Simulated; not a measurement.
# ZnSe with one H guest: a line through an energy map, part 2 of 3

How does the energy of ZnSe with one H guest (9 atoms in the cell, cell charge +1) vary with place of H9 along a1, at place of H9 along a2 = 0.333?

DFT PBEsol, scalar-relativistic, plane waves, PAW. The steps go on from the part before.

### Step 4. Point (1/6, 2/6) of the map's two axes

Input file input.yaml:

```yaml
crystal:
  lattice:
    - [-4.0256375597, -4.0256375597, 0.0]
    - [-4.0256375597, 4.0256375597, 0.0]
    - [4.0256375597, 0.0, -5.5406228226]
  atoms:
    - { symbol: Zn, position: [0.5, 0.5, 0.0] }
    - { symbol: Zn, position: [0.0, 0.0, 0.0] }
    - { symbol: Zn, position: [0.0, 0.5, 0.0] }
    - { symbol: Zn, position: [0.5, 0.0, 0.0] }
    - { symbol: Se, position: [0.1161581573, 0.6161581573, 0.7323163146] }
    - { symbol: Se, position: [0.6161581573, 0.1161581573, 0.7323163146] }
    - { symbol: Se, position: [0.8838418427, 0.8838418427, 0.2676836854] }
    - { symbol: Se, position: [0.3838418427, 0.3838418427, 0.2676836854] }
    - { symbol: H, position: [0.0416371044, 0.208303771, -0.253063887] }
total_charge: 1
basis:
  ecutwfc: 420
kpoints:
  mp_grid: { grid: [6, 6, 6] }
hamiltonian:
  xc: pbesol
  pseudopotentials: { kind: paw, paw: { folder: soft_1 } }
scf:
  occupations: { method: gaussian, width: 0.05 }
output:
  forces: true
  stress: true
  eigenvalues: true
  write_density: true
  write_potential: true
  elf: true
  volumetric_format: npy
```

Started as:

```sh
dft run input.yaml --threads 4 --pin off --max-ram 8192MiB --backend cpu --events-out ev --progress --plain --runs-dir out
```

Log:

```text
Warning: <dir> the record states the generating functional pbe (its physics header spells it `PBE`), which answers neither for hamiltonian.xc's functional nor for the pbesol family's — results may be inconsistent (PPs are generated against a specific XC)
Warning: <dir> the record states the generating functional pbe (its physics header spells it `PBE`), which answers neither for hamiltonian.xc's functional nor for the pbesol family's — results may be inconsistent (PPs are generated against a specific XC)
Warning: <dir> the record states the generating functional pbe (its physics header spells it `PBE`), which answers neither for hamiltonian.xc's functional nor for the pbesol family's — results may be inconsistent (PPs are generated against a specific XC)
Warning: RAYON_NUM_THREADS=4 ignored (pool sized by the plan → 4); use --threads N
Engine: dft, aarch64-unknown-linux-gnu
Pseudopotentials: kind: paw
Pseudopotential: Zn, paw, valence charge 12, recommended cutoff 420 eV (normal), <dir>
Pseudopotential: Se, paw, valence charge 16, recommended cutoff 420 eV (normal), <dir>
Pseudopotential: H, paw, valence charge 1, recommended cutoff 420 eV (normal), <dir>
Functional definition: PBEsol
  exchange = pbesol_x
  correlation = pbesol_c
Crystal: 9 atoms, lattice volume = 179.580 Å³
Basis set: ecut = 420 eV, 3539 PW (Γ), exchange–correlation on 80×80×96 points (8 copies of the dense FFT grid, shifted against one another)
Bands: 68, of which v1, the nominal top of the filled ones, is band 56 counted from 1 (55 counted from 0)
Symmetry: 1 space group operations
Space group: P1 (ITA 1), of the structure as read, at distance tolerance 5.6e-5 Å
k-points: 112 of 216 (time reversal used)
Non-local potential: Zn, projectors of the file, l = 0: 2, l = 1: 2, l = 2: 3, l = 3: 1
Non-local potential: Se, projectors of the file, l = 0: 2, l = 1: 2, l = 2: 3, l = 3: 1
Non-local potential: H, projectors of the file, l = 0: 2, l = 1: 1
PAW form: soft (Blöchl's): semilocal exchange-correlation on the pseudo side does not see the compensation charge
PAW frozen core: Zn, regenerated for the run's functional, and the local potential with it (the file was generated under x = pbe(κ = 0.804, μ = 0.2195149727645171), c = pbe(β = 0.06672455060314922))
PAW frozen core: Se, regenerated for the run's functional, and the local potential with it (the file was generated under x = pbe(κ = 0.804, μ = 0.2195149727645171), c = pbe(β = 0.06672455060314922))
PAW one-centre angular grid: Zn, 590 points (default); XC on 64 Gauss nodes
PAW one-centre angular grid: Se, 590 points (default); XC on 64 Gauss nodes
PAW one-centre angular grid: H, 110 points (default); XC on 64 Gauss nodes
Initial density: superposition of atomic densities (chi_scale 0.1, normalization cell, long waves kept (reshape's long-wave potential 0.12 eV rms))
Initial wavefunctions: pseudopotential atomic-orbital guess
Functional: x = pbesol(κ = 0.804, μ = 0.12345679012345678), c = pbesol(β = 0.046)
SCF iter   1: F=—  HF=-34849.541399 eV  |F-HF|=—  |Δ(HF+E_count)|=         —  Δρ=9.32e-2  dr2=1.54e1  ethr=3.10e-3  ⟨swp⟩=6.0  Hψ=31801  notcnv=0  defer=175
preconditioner: auto → Resta (q_TF=auto, 2.522 Å⁻¹)  ε∞=4.6  [insulator: Δε(μ)=0.061 eV  Ē_g=12.375 eV  σ=0.050 eV  W_gap=0.54  n_scr=44 (ndim 8)  ℏωp=23.5 eV  f_vac=0.067  D(μ)=0.40/eV (n_scr^D=0)  ε∞_Penn≈4.6]
SCF iter   2: F=—  HF=-34845.636703 eV  |F-HF|=—  |Δ(HF+E_count)|=    3.90e0  Δρ=1.61e-2  dr2=1.14e0  ethr=3.10e-3  ⟨swp⟩=3.0  Hψ=13810  notcnv=0  defer=649
preconditioner: auto → Kerker (q_TF=auto, 2.522 Å⁻¹)  [metal: Δε(μ)=0.034 eV  Ē_g=10.867 eV  σ=0.050 eV  W_gap=0.33  n_scr=44 (ndim 8)  ℏωp=23.5 eV  f_vac=0.067  D(μ)=0.45/eV (n_scr^D=0)]
SCF iter   3: F=—  HF=-34845.217215 eV  |F-HF|=—  |Δ(HF+E_count)|=   4.19e-1  Δρ=1.49e-2  dr2=8.78e-1  ethr=1.01e-3  ⟨swp⟩=2.0  Hψ=11376  notcnv=0  defer=652
SCF iter   4: F=—  HF=-34845.080452 eV  |F-HF|=—  |Δ(HF+E_count)|=   1.37e-1  Δρ=9.32e-3  dr2=1.42e-1  ethr=7.84e-4  ⟨swp⟩=2.8  Hψ=13167  notcnv=0  defer=658
SCF iter   5: F=—  HF=-34845.096177 eV  |F-HF|=—  |Δ(HF+E_count)|=   1.57e-2  Δρ=7.58e-3  dr2=7.96e-2  ethr=1.27e-4  ⟨swp⟩=2.4  Hψ=11404  notcnv=0  defer=664
SCF iter   6: F=—  HF=-34845.079896 eV  |F-HF|=—  |Δ(HF+E_count)|=   1.63e-2  Δρ=3.21e-3  dr2=1.62e-2  ethr=7.11e-5  ⟨swp⟩=2.0  Hψ=12969  notcnv=0  defer=664
SCF iter   7: F=—  HF=-34845.081287 eV  |F-HF|=—  |Δ(HF+E_count)|=   1.39e-3  Δρ=1.05e-3  dr2=2.40e-3  ethr=1.45e-5  ⟨swp⟩=2.0  Hψ=11242  notcnv=0  defer=664
SCF iter   8: F=—  HF=-34845.082282 eV  |F-HF|=—  |Δ(HF+E_count)|=   9.95e-4  Δρ=3.46e-4  dr2=3.21e-4  ethr=2.15e-6  ⟨swp⟩=2.0  Hψ=10540  notcnv=0  defer=664
SCF iter   9: F=—  HF=-34845.082454 eV  |F-HF|=—  |Δ(HF+E_count)|=   1.72e-4  Δρ=1.91e-4  dr2=7.05e-5  ethr=2.87e-7  ⟨swp⟩=2.0  Hψ=13228  notcnv=0  defer=664
SCF iter  10: F=—  HF=-34845.082504 eV  |F-HF|=—  |Δ(HF+E_count)|=   4.98e-5  Δρ=5.74e-5  dr2=9.75e-6  ethr=6.29e-8  ⟨swp⟩=2.0  Hψ=13222  notcnv=0  defer=664
SCF iter  11: F=—  HF=-34845.082509 eV  |F-HF|=—  |Δ(HF+E_count)|=   5.29e-6  Δρ=3.64e-5  dr2=3.11e-6  ethr=8.70e-9  ⟨swp⟩=2.0  Hψ=10714  notcnv=0  defer=664
SCF iter  12: F=—  HF=-34845.082510 eV  |F-HF|=—  |Δ(HF+E_count)|=   7.54e-7  Δρ=3.81e-5  dr2=1.72e-6  ethr=2.78e-9  ⟨swp⟩=2.0  Hψ=10540  notcnv=0  defer=664
SCF iter  13: F=—  HF=-34845.082509 eV  |F-HF|=—  |Δ(HF+E_count)|=   6.02e-7  Δρ=9.86e-6  dr2=2.88e-7  ethr=1.54e-9  ⟨swp⟩=2.0  Hψ=10537  notcnv=0  defer=664
SCF iter  14: F=-34845.082509 eV  HF=-34845.082510 eV  |F-HF|=8.21e-8  |Δ(HF+E_count)|=   7.25e-8  Δρ=7.22e-6  dr2=8.05e-8  ethr=8.93e-11  ⟨swp⟩=16.6  Hψ=61774  notcnv=0
SCF 1 converged in 14 iterations: F = -34845.082509 eV  dr2 = 8.05e-8
SCF converged after 14 iterations
Free energy (F): -34845.082509 eV
Harris-Foulkes:  -34845.082510 eV  (|F-HF|=8.21e-8)
Internal energy: -34845.080609 eV  (E = F + TS)
E sigma→0 (E₀):  -34845.081559 eV
Entropy (-TS):   -0.001900 eV (-0.211 meV/atom)
Fermi energy:    6.557203 eV
--- Per-component energies (eV) ---
  E_band       = -1569.273964
  E_kinetic    = 1030.061569
  E_local      = -19908.629135  (includes V_loc(G=0)·N_el)
  E_nonlocal   = 1871.783618
  E_hartree    = 9217.532365
  E_xc         = -646.645808
  E_vxc        = -563.306436  (∫ρ·V_xc dr)
  E_paw        = -15784.188980  (= ΣΔE_a)
  E_vpaw       = -2434.225088  (= ΣTr[D̂ρ^β])
  E_aug_tail   = -0.003027  (compensation charges beyond the density's cutoff)
  E_ewald      = -10632.214443
  E_core_change = 7.223231  (= ΣΔE_core)
  E_smearing   = -0.001900  (= −TS)
  E_closure    = -0.000000  (closes the sum)
  E_deformation_potential = 12.577642  (in the stress; not in F)
  Σ components = -34845.082509   (vs F -34845.082509, Δ=0.00e0)
--- Forces (eV/Å), atoms counted from 1 ---
  atom   1  Zn    -0.07034013    -0.08891340    -0.30936817
  atom   2  Zn     0.07066309    -0.07072813    -0.30744858
  atom   3  Zn     0.01121594    -0.09089985    -0.28586451
  atom   4  Zn    -0.00975342    -0.05846811    -0.37748308
  atom   5  Se     0.14498534    -0.22221184     0.66077279
  atom   6  Se    -0.11997926    -0.20830019     0.63575155
  atom   7  Se     0.00067542    -0.11166365    -0.20743054
  atom   8  Se     0.00256150    -0.14511199     0.02725981
  atom   9  H     -0.03002853     0.99630205     0.16376848
  max |Σ_I F_I| component: 4.23e-5 eV/Å
--- Stress (GPa, compression-positive) ---
        0.006881       0.055882      -0.008024
        0.055882      -0.117630       1.124303
       -0.008024       1.124304       0.224776
  P = ⅓ Tr σ = 0.0380 GPa (0.380 kbar)
--- Band table (eV; the first three rows and the last of 112) ---
  k-point 0: bands = ["-40.6825", "-40.6642", "-40.6606", "-40.6570", "-40.6399", "-40.6362", "-40.5941", "-40.5912", "-40.5734", "-40.5704", "-40.3876", "-40.3806", "-40.3747", "-40.3416", "-40.3383", "-40.2281", "-40.2237", "-40.2175", "-40.2028", "-40.2005", "-6.9053", "-5.8350", "-5.6359", "-5.5068", "-0.5669", "-0.5241", "-0.4233", "-0.3330", "-0.3226", "-0.2898", "-0.2246", "-0.0061", "0.0452", "0.1068", "0.1271", "0.1362", "0.2279", "0.2424", "0.2488", "0.3288", "0.3348", "0.3447", "0.4039", "0.6308", "1.8154", "2.2400", "2.3746", "2.8989", "3.6520", "3.6790", "3.8114", "4.1136", "4.1271", "6.1634", "6.6255", "6.6380", "6.8154", "8.5105", "8.9633", "10.6029", "11.6241", "11.7974", "11.8837", "12.2559", "12.2784", "12.3999", "13.3153", "14.9357"]
  k-point 1: bands = ["-40.6825", "-40.6642", "-40.6606", "-40.6570", "-40.6399", "-40.6362", "-40.5941", "-40.5912", "-40.5734", "-40.5704", "-40.3876", "-40.3806", "-40.3747", "-40.3416", "-40.3383", "-40.2281", "-40.2237", "-40.2175", "-40.2028", "-40.2005", "-6.8528", "-5.8367", "-5.7048", "-5.5155", "-0.6018", "-0.5303", "-0.4145", "-0.3329", "-0.3241", "-0.2938", "-0.2364", "-0.0111", "0.0349", "0.1080", "0.1207", "0.1325", "0.2217", "0.2353", "0.2412", "0.3276", "0.3331", "0.3448", "0.4037", "0.6306", "1.8020", "2.2823", "2.3355", "3.0243", "3.8615", "3.8644", "3.9047", "4.1908", "4.2046", "5.8099", "6.4616", "6.4875", "6.8288", "8.5794", "9.3581", "10.2720", "11.0135", "11.1784", "11.2723", "12.1212", "12.4549", "12.4755", "13.7237", "15.5685"]
  k-point 2: bands = ["-40.6825", "-40.6642", "-40.6606", "-40.6570", "-40.6399", "-40.6362", "-40.5941", "-40.5912", "-40.5734", "-40.5704", "-40.3876", "-40.3806", "-40.3747", "-40.3416", "-40.3383", "-40.2281", "-40.2237", "-40.2175", "-40.2028", "-40.2005", "-6.7226", "-5.8755", "-5.8387", "-5.5264", "-0.6589", "-0.5431", "-0.4090", "-0.3268", "-0.3248", "-0.3016", "-0.2642", "-0.0154", "0.0127", "0.1060", "0.1104", "0.1244", "0.2123", "0.2175", "0.2304", "0.3260", "0.3304", "0.3453", "0.4033", "0.6303", "1.7768", "2.1490", "2.4911", "3.4309", "4.1021", "4.1825", "4.2213", "4.4037", "4.4092", "5.2673", "6.1222", "6.1988", "6.6097", "8.6917", "9.8560", "10.1373", "10.2460", "10.3487", "10.3756", "11.6568", "12.8336", "12.9177", "13.7234", "15.4556"]
  k-point 111: bands = ["-40.6825", "-40.6642", "-40.6606", "-40.6570", "-40.6399", "-40.6362", "-40.5941", "-40.5912", "-40.5734", "-40.5704", "-40.3876", "-40.3806", "-40.3747", "-40.3416", "-40.3383", "-40.2281", "-40.2237", "-40.2175", "-40.2028", "-40.2005", "-6.1647", "-6.1328", "-5.8806", "-5.7714", "-0.5815", "-0.2327", "-0.1728", "-0.1499", "-0.1025", "-0.0730", "-0.0585", "0.0274", "0.0609", "0.0831", "0.0853", "0.1090", "0.1383", "0.1413", "0.1572", "0.1617", "0.1681", "0.2180", "0.2316", "0.2373", "0.8922", "1.4287", "1.6963", "2.1087", "4.3435", "4.6637", "5.4304", "5.6434", "5.6496", "5.8948", "5.9143", "5.9349", "7.0852", "9.1686", "9.6358", "10.1641", "10.4917", "12.2882", "12.3404", "12.4715", "12.5540", "12.6387", "12.9581", "13.4288"]
```

It took 55 s on 4 threads of Arm Neoverse V2, shared host; peak memory 1.2 GiB.

Density in a lattice plane of the grid's cell (edges 5.69 and 5.69 Å, at 0.732 of the third edge), which holds Se and H.

Values in e/Å³, 12 rows by 12 columns:
```
 0.07  0.07  0.07  0.07  0.08  0.12  0.23  0.35  0.33  0.20  0.11  0.08
 0.17  0.24  0.22  0.16  0.10  0.08  0.08  0.10  0.09  0.08  0.08  0.11
 0.52  0.99  0.90  0.43  0.16  0.06  0.03  0.03  0.03  0.04  0.08  0.20
 1.17 16.85 11.76  0.89  0.25  0.07  0.02  0.00  0.01  0.03  0.09  0.33
 1.39 26.88 16.42  0.97  0.27  0.08  0.02 -0.01  0.00  0.03  0.09  0.34
 0.63  1.65  1.30  0.52  0.18  0.06  0.03  0.02  0.02  0.03  0.08  0.23
 0.25  0.34  0.32  0.20  0.11  0.07  0.06  0.08  0.07  0.06  0.08  0.14
 0.21  0.20  0.13  0.09  0.08  0.11  0.18  0.27  0.25  0.16  0.11  0.14
 0.53  0.44  0.12  0.06  0.08  0.19  0.53  0.97  0.88  0.43  0.20  0.22
 0.59  0.44  0.11  0.05  0.08  0.30  1.31 16.41 11.76  0.90  0.28  0.23
 0.15  0.12  0.06  0.04  0.08  0.30  1.65 26.88 16.84  1.00  0.27  0.14
 0.06  0.04  0.04  0.04  0.08  0.22  0.63  1.40  1.16  0.52  0.18  0.08
```
Columns run along the first of these edges and rows up along the second, over one cell in 12 and 12 even steps from the bottom left corner. Atoms in the plane (fractional): Se at (0.12, 0.62), Se at (0.62, 0.12), H at (0.04, 0.21).

ELF in the same plane.

Ten even steps from '0' (0.01) to '9' (1.00):
```
000000011235677777653110
112221111123566665421111
344544321111234443211112
666666542110111111001135
777777764210000000001356
765457775310000000012467
752136776420000000013577
741126776420000000013577
753347776410000000002467
776677765210000000001356
667777653110000100001135
455555421111123322111123
444332211112456654311123
776531101135677776532246
999741001256777777653358
999851001467775556764469
999841002467642135765458
787510002467641125765335
332100002467754356765322
000000001356777777764211
```
Columns run along the first of these edges and rows up along the second, over one cell in 24 and 20 even steps from the bottom left corner. Atoms in the plane (fractional): Se at (0.12, 0.62), Se at (0.62, 0.12), H at (0.04, 0.21).

Both are smooth fields of the valence electrons: close to the nuclei they are not physical.

Maxima of ELF outside the ion cores: 1.00 at H; 0.88 beside Se, off the lines to its neighbours, 0.9 Å from Se; 0.85 on the Se–H line, 0.9 Å from Se.

### Step 5. The run at (2/6, 2/6) of the map's two axes

input.yaml: that of step 4 with these lines changed.

```diff
@@ -14,3 +14,3 @@
     - { symbol: Se, position: [0.3838418427, 0.3838418427, 0.2676836854] }
-    - { symbol: H, position: [0.0416371044, 0.208303771, -0.253063887] }
+    - { symbol: H, position: [0.0416371044, 0.208303771, -0.4197305536] }
 total_charge: 1
```

Started as:

```sh
dft run input.yaml --threads 4 --pin off --max-ram 8192MiB --backend cpu --events-out ev --progress --plain --runs-dir out
```

Log, shortened:

```text
Warning: <dir> the record states the generating functional pbe (its physics header spells it `PBE`), which answers neither for hamiltonian.xc's functional nor for the pbesol family's — results may be inconsistent (PPs are generated against a specific XC)
[...]
Warning: RAYON_NUM_THREADS=4 ignored (pool sized by the plan → 4); use --threads N
[...]
[... 3 set-up lines as earlier in the session ...]
[...]
  atom   2  Zn    -0.09378196     0.34611242    -0.24440146
  atom   3  Zn     0.11431903    -0.39822516    -0.11248825
  atom   4  Zn    -0.34383374     0.09465605    -0.24182982
  atom   5  Se     0.60525118    -0.61422490     0.75968235
  atom   6  Se    -0.08165603     0.08037357    -0.09086409
  atom   7  Se    -0.48409074     0.47312087    -1.19419313
  atom   8  Se     0.10563358    -0.10556676     0.21305296
[...]
--- Stress (GPa, compression-positive) ---
        0.403066       1.798471      -1.573168
        1.798471       0.401022       1.556624
       -1.573168       1.556624      -1.844807
  P = ⅓ Tr σ = -0.3469 GPa (-3.469 kbar)
--- Band table (eV; the first three rows and the last of 112) ---
[...]
```

Wall time 48 s (4 threads of Arm Neoverse V2, shared host); peak memory 1.2 GiB.

### Step 6. Point (3/6, 2/6) of the map's two axes

input.yaml: that of step 5 with these lines changed.

```diff
@@ -14,3 +14,3 @@
     - { symbol: Se, position: [0.3838418427, 0.3838418427, 0.2676836854] }
-    - { symbol: H, position: [0.0416371044, 0.208303771, -0.4197305536] }
+    - { symbol: H, position: [0.0416371044, 0.208303771, -0.5863972203] }
 total_charge: 1
```

Started as:

```sh
dft run input.yaml --threads 4 --pin off --max-ram 8192MiB --backend cpu --events-out ev --progress --plain --runs-dir out
```

Log, shortened:

```text
[...]
SCF converged after 11 iterations
Free energy (F): -34846.269958 eV
[...]
E sigma→0 (E₀):  -34846.269958 eV
Fermi energy:    7.146730 eV
[...]
--- Forces (eV/Å), atoms counted from 1 ---
  atom   1  Zn     0.82419324     0.12717491     0.61106485
  atom   2  Zn    -0.32601188     0.09467061     0.41706597
  atom   3  Zn    -0.14402911    -0.46780669     0.28019081
[...]
  atom   5  Se     0.03038359    -0.31445944     0.20962250
  atom   6  Se    -0.18333852     0.17930575    -0.36945082
  atom   7  Se    -1.11830780     0.47326486    -1.37257949
  atom   8  Se    -0.06340023    -0.05874186    -0.10384424
[...]
--- Stress (GPa, compression-positive) ---
        0.135245       1.529295      -1.147021
        1.529295       0.589420       1.208978
       -1.147020       1.208978       0.015491
  P = ⅓ Tr σ = 0.2467 GPa (2.467 kbar)
--- Band table (eV; the first three rows and the last of 112) ---
[...]
```

Wall time 50 s (4 threads of Arm Neoverse V2, shared host); peak memory 1.2 GiB.

### Step 7. Variant: ecutwfc 500 eV, scf.algorithm direct_min

input.yaml: that of step 6 with these lines changed.

```diff
@@ -17,3 +17,3 @@
 basis:
-  ecutwfc: 420
+  ecutwfc: "500 eV"
 kpoints:
@@ -25,9 +25,6 @@
   occupations: { method: gaussian, width: 0.05 }
+  algorithm: direct_min
 output:
   forces: true
+  eigenvalues: true
   stress: true
-  eigenvalues: true
-  write_density: true
-  write_potential: true
-  elf: true
-  volumetric_format: npy
```

Started as:

```sh
dft run input.yaml --threads 4 --pin off --max-ram 8192MiB --backend cpu --events-out ev --progress --plain --runs-dir out
```

Log, shortened:

```text
Warning: <dir> the record states the generating functional pbe (its physics header spells it `PBE`), which answers neither for hamiltonian.xc's functional nor for the pbesol family's — results may be inconsistent (PPs are generated against a specific XC)
[...]
Warning: RAYON_NUM_THREADS=4 ignored (pool sized by the plan → 4); use --threads N
[...]
[... 3 set-up lines as earlier in the session ...]
[...]
  atom   2  Zn    -0.32604897     0.09464303     0.41706259
  atom   3  Zn    -0.14401607    -0.46791439     0.28021275
  atom   4  Zn    -0.02277504     0.22944214     0.23068245
  atom   5  Se     0.03040264    -0.31448901     0.20875823
  atom   6  Se    -0.18334050     0.17935489    -0.37035065
  atom   7  Se    -1.11854010     0.47334111    -1.37180530
  atom   8  Se    -0.06338452    -0.05875627    -0.10291405
[...]
--- Stress (GPa, compression-positive) ---
        0.137967       1.529573      -1.147703
        1.529573       0.592738       1.209348
       -1.147704       1.209348       0.011990
  P = ⅓ Tr σ = 0.2476 GPa (2.476 kbar)
--- Band table (eV; the first three rows and the last of 112) ---
[...]
```

Run time: 3.7 min. Hardware: 4 threads of Arm Neoverse V2, shared host; peak memory 3.4 GiB.

| run | ending | energy change | pressure (GPa) | gap (eV) | force (eV/Å) | cycles | time |
| --- | --- | --- | --- | --- | --- | --- | --- |
| step 6 | converged | 0 | 0.2 | 0.91 | 1.83 | 11 | 50 s |
| variant | converged | -1.5 meV/atom | 0.2 | 0.91 | 1.83 | 9 | 3.7 min |

Changing the cutoff and solver moves the energy by -1.5 meV/atom. More plane waves (500 against 420 eV) lower the energy, so the reference carries about that much basis error.

### Step 8. The run at (4/6, 2/6) of the map's two axes

input.yaml: that of step 6 with these lines changed.

```diff
@@ -14,3 +14,3 @@
     - { symbol: Se, position: [0.3838418427, 0.3838418427, 0.2676836854] }
-    - { symbol: H, position: [0.0416371044, 0.208303771, -0.5863972203] }
+    - { symbol: H, position: [0.0416371044, 0.208303771, -0.753063887] }
 total_charge: 1
```

Started as:

```sh
dft run input.yaml --threads 4 --pin off --max-ram 8192MiB --backend cpu --events-out ev --progress --plain --runs-dir out
```

Log, shortened:

```text
Warning: <dir> the record states the generating functional pbe (its physics header spells it `PBE`), which answers neither for hamiltonian.xc's functional nor for the pbesol family's — results may be inconsistent (PPs are generated against a specific XC)
[...]
Warning: RAYON_NUM_THREADS=4 ignored (pool sized by the plan → 4); use --threads N
[...]
[... 3 set-up lines as earlier in the session ...]
[...]
  atom   2  Zn     0.03009919    -0.91200378     2.17440672
  atom   3  Zn    -0.16306675     0.13368608     0.41950717
  atom   4  Zn     0.15888437     0.11331834     0.41527791
  atom   5  Se    -0.00056799     0.21683338    -0.16645729
  atom   6  Se     0.00016443     0.08999070    -0.24884545
  atom   7  Se    -0.31889904     0.10894662    -0.87228147
  atom   8  Se     0.35619232     0.12014712    -0.90318416
[...]
--- Stress (GPa, compression-positive) ---
       -0.263740      -0.050701       0.003417
       -0.050701       1.066238       0.022355
        0.003417       0.022354       3.296197
  P = ⅓ Tr σ = 1.3662 GPa (13.662 kbar)
--- Band table (eV; the first three rows and the last of 112) ---
[...]
```

Wall time 52 s (4 threads of Arm Neoverse V2, shared host); peak memory 1.2 GiB.

[end of part 2 of 3]
